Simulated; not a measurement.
**Ge: from a guess to a relaxed structure**

Aim: relax a trial structure of Ge and see where it ends.

Method: DFT PBE, scalar-relativistic, plane waves, PAW.

## 1. The structure to begin with

Symmetry: P4_2/mnm, No. 136, tetragonal system. The conventional cell has a = 5.122 Å, b = 5.122 Å, c = 3.119 Å, α = 90.00°, β = 90.00°, γ = 90.00°. Ge (site symmetry m2m) has 11 Ge at 2.94 to 3.12 Å as nearest neighbours.

Coordinates:

```cif
data_structure
_symmetry_space_group_name_H-M 'P 1'
_symmetry_Int_Tables_number 1
_cell_length_a 5.1220
_cell_length_b 5.1220
_cell_length_c 3.1186
_cell_angle_alpha 90.000
_cell_angle_beta 90.000
_cell_angle_gamma 90.000
_cell_volume 81.82
loop_
_atom_site_label
_atom_site_type_symbol
_atom_site_fract_x
_atom_site_fract_y
_atom_site_fract_z
_atom_site_occupancy
Ge1 Ge 0.79741 0.79741 0.00000 1
Ge2 Ge 0.20259 0.20259 0.00000 1
Ge3 Ge 0.70259 0.29741 0.50000 1
Ge4 Ge 0.29741 0.70259 0.50000 1
```

Recipe of the guess: one element on all sites of the Be type (P4_2/mnm, No. 136). Lengths come from tabulated atomic sizes and are only a guess.

## 2. Probe: one point on a coarse mesh

The input, input.yaml:

```yaml
crystal:
  lattice:
    - [5.1220328, 0.0, 0.0]
    - [0.0, 5.1220328, 0.0]
    - [0.0, 0.0, 3.11859387]
  atoms:
    - { symbol: Ge, position: [0.79740801, 0.79740801, 0.0] }
    - { symbol: Ge, position: [0.20259199, 0.20259199, 0.0] }
    - { symbol: Ge, position: [0.70259199, 0.29740801, 0.5] }
    - { symbol: Ge, position: [0.29740801, 0.70259199, 0.5] }
basis:
  ecutwfc: 420
kpoints:
  mp_grid: { grid: [4, 4, 6] }
hamiltonian:
  xc: pbe
scf:
  occupations: { method: gaussian, width: 0.1 }
  lower_state_search: "off"
output:
  forces: true
  stress: true
  eigenvalues: true
```

On the command line:

```console
$ dft run input.yaml --threads 1 --pin off --max-ram 2560MiB --backend cpu --events-out ev --progress --plain --runs-dir out
```

What it wrote, cut to the lines that bear on the results:

```text
[...]
SCF converged after 7 iterations
Free energy (F): -17178.485625 eV
[...]
E sigma→0 (E₀):  -17178.478439 eV
Entropy (-TS):   -0.014373 eV (-3.593 meV/atom)
Fermi energy:    10.032189 eV
[...]
--- Forces (eV/Å), atoms counted from 1 ---
  atom   1  Ge    -0.13894659    -0.13894659     0.00000000
  atom   2  Ge     0.13894659     0.13894659     0.00000000
  atom   3  Ge     0.13894659    -0.13894659     0.00000000
  atom   4  Ge    -0.13894659     0.13894659     0.00000000
[...]
--- Stress (GPa, compression-positive) ---
       -3.124182       0.000000       0.000000
        0.000000      -3.124182       0.000000
        0.000000       0.000000      -4.338176
  P = ⅓ Tr σ = -3.5288 GPa (-35.288 kbar)
--- Band table (eV; the first three rows and the last of 24) ---
[...]
```

It took 3 s on 1 thread of Arm Neoverse V2, shared host; peak memory 0.33 GiB.

The probe gives pressure -3.5 GPa, largest force 0.20 eV/Å, gap on this mesh none (metal). The coarse relaxation is skipped.

(Continued in part 2 of 3.)
